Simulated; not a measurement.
# TlI: the cost of one run

Computed with an electronic-structure code (DFT r2SCAN, scalar-relativistic, plane waves, PAW, unless a step's input says otherwise).

## Step 1: Starting point

The structure is orthorhombic, space group Cmcm (No. 63). The conventional cell has a = 4.582 Å, b = 12.920 Å, c = 5.251 Å, α = 90.00°, β = 90.00°, γ = 90.00°. Around Tl (site symmetry m2m) lie 7 I at 3.34 to 3.87 Å and 2 Tl at 3.83 Å. 

As a file:

```cif
data_structure
_symmetry_space_group_name_H-M 'Cmcm'
_symmetry_Int_Tables_number 63
_cell_length_a 4.5820
_cell_length_b 12.9200
_cell_length_c 5.2510
_cell_angle_alpha 90.000
_cell_angle_beta 90.000
_cell_angle_gamma 90.000
_cell_volume 310.86
loop_
_atom_site_label
_atom_site_type_symbol
_atom_site_symmetry_multiplicity
_atom_site_Wyckoff_symbol
_atom_site_fract_x
_atom_site_fract_y
_atom_site_fract_z
_atom_site_occupancy
Tl1 Tl 4 c 0.50000 0.89200 0.25000 1
I1 I 4 c 0.50000 0.63330 0.25000 1
```

Source of the structure: the Crystallography Open Database.

## Step 2: A first look at the start

File input.yaml:

```yaml
crystal:
  lattice:
    - [2.291, -6.46, 0.0]
    - [2.291, 6.46, 0.0]
    - [0.0, 0.0, 5.251]
  atoms:
    - { symbol: Tl, position: [0.608, 0.392, 0.25] }
    - { symbol: Tl, position: [0.392, 0.608, 0.75] }
    - { symbol: I, position: [0.8667, 0.1333, 0.25] }
    - { symbol: I, position: [0.1333, 0.8667, 0.75] }
basis:
  ecutwfc: 500
kpoints:
  mp_grid: { grid: [4, 4, 4] }
hamiltonian:
  xc: r2scan
scf:
  occupations: { method: gaussian, width: 0.1 }
output:
  forces: true
  stress: true
  eigenvalues: true
```

The run is started by

```bash
dft run input.yaml --threads 1 --pin off --max-ram 2560MiB --backend cpu --events-out ev --progress --plain --runs-dir out
```

**Question.** How long does this run take on 1 thread of Arm Neoverse V2, shared host, and how much memory does it need?

About 14 s, with a peak of 0.87 GiB.
